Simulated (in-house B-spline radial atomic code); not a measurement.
# C³⁺: ionisation energy by several methods

Aim: the ionisation energy of C³⁺ by several methods, each as the difference of two self-consistent energies (C³⁺ and the next ion, 1s2).

The numbers are computed with in-house B-spline radial atomic code version 1 (non-relativistic, several functionals, spin-polarised; spherical all-electron atom at the radial basis limit), except any that are marked as measured or tabulated.

## Step 1: The atom as given

```
element       : carbon (Z = 6)
charge        : +3
electrons     : 3
configuration : [He] 2s1
nucleus       : point
```

Outer shells as boxes (Hund's rule):

[He] 2s1
```
[He] core
2s [↑ ]
```

Where spins are not typed, each open shell is filled with up spins first.

## Step 2: PW91, a GGA

The run's settings:

```ini
Z = 6
electrons = 3.0
configuration = [He] 2s1
hamiltonian = nr
method = pw91,pw91
spin_polarised = True
```

## Step 3: TPSS, a meta-GGA

The run's settings:

```ini
Z = 6
electrons = 3.0
configuration = [He] 2s1
hamiltonian = nr
method = tpss,tpss
spin_polarised = True
```

## Step 4: OLYP, a GGA

The run's settings:

```ini
Z = 6
electrons = 3.0
configuration = [He] 2s1
hamiltonian = nr
method = optx,lyp
spin_polarised = True
```

## Step 5: PBE0, a global hybrid

The run's settings:

```ini
Z = 6
electrons = 3.0
configuration = [He] 2s1
hamiltonian = nr
method = pbe0
spin_polarised = True
```

## Step 6: revTPSS, a meta-GGA

The run's settings:

```ini
Z = 6
electrons = 3.0
configuration = [He] 2s1
hamiltonian = nr
method = revtpss,revtpss
spin_polarised = True
```

## Step 7: B97-1, a global hybrid

The run's settings:

```ini
Z = 6
electrons = 3.0
configuration = [He] 2s1
hamiltonian = nr
method = b97_1
spin_polarised = True
```

## Step 8: TPSSh, a global hybrid

The run's settings:

```ini
Z = 6
electrons = 3.0
configuration = [He] 2s1
hamiltonian = nr
method = tpssh
spin_polarised = True
```

## Step 9: fractional-occupation HF

The run's settings:

```ini
Z = 6
electrons = 3.0
configuration = [He] 2s1
hamiltonian = nr
method = hf,
spin_polarised = True
```

The tabulated ionisation energy is 64.4935 ± 0.00019 eV (measured; NIST Atomic Spectra Database). What does each method give, and which comes nearest?

The runs gave:

| method | rung | total energy (hartree) | ΔSCF (eV) | −ε highest (eV) | ΔSCF less tabulated (eV) |
| --- | --- | --- | --- | --- | --- |
| PW91 | GGA | -34.7537 | 65.002 | 57.756 (2s up) | +0.509 |
| OLYP | GGA | -34.7905 | 65.138 | 57.673 (2s up) | +0.645 |
| TPSS | meta-GGA | -34.7941 | 64.783 | 57.888 (2s up) | +0.290 |
| revTPSS | meta-GGA | -34.7919 | 64.679 | 57.927 (2s up) | +0.185 |
| PBE0 | global hybrid | -34.7427 | 64.840 | 59.470 (2s up) | +0.347 |
| B97-1 | global hybrid | -34.7842 | 64.672 | 59.065 (2s up) | +0.178 |
| TPSSh | global hybrid | -34.7927 | 64.758 | 58.567 (2s up) | +0.264 |
| fractional-occupation HF | Hartree-Fock | -34.7262 | 64.355 | 64.360 (2s up) | -0.139 |

Tables give 64.4935 ± 0.00019 eV (measured; NIST Atomic Spectra Database) for the ionisation energy. fractional-occupation HF misses by -0.139 eV, the least, and OLYP by +0.645 eV (1.00 %), the most. Mean absolute error by rung (exchange-only levels left out): GGA 0.58 eV, meta-GGA 0.24 eV, global hybrid 0.26 eV. For the semilocal functionals minus the highest level recovers only 89 to 90 % of their own ΔSCF value, a mark of self-interaction.

**Sources of the measured values.**

NIST Atomic Spectra Database reports: ionisation energy of C³⁺ 64.4935 eV.

Timing: 8 timed runs behind this needed 0.03 to 0.05 s of wall time each (median 0.04 s), on one thread (processor not recorded).
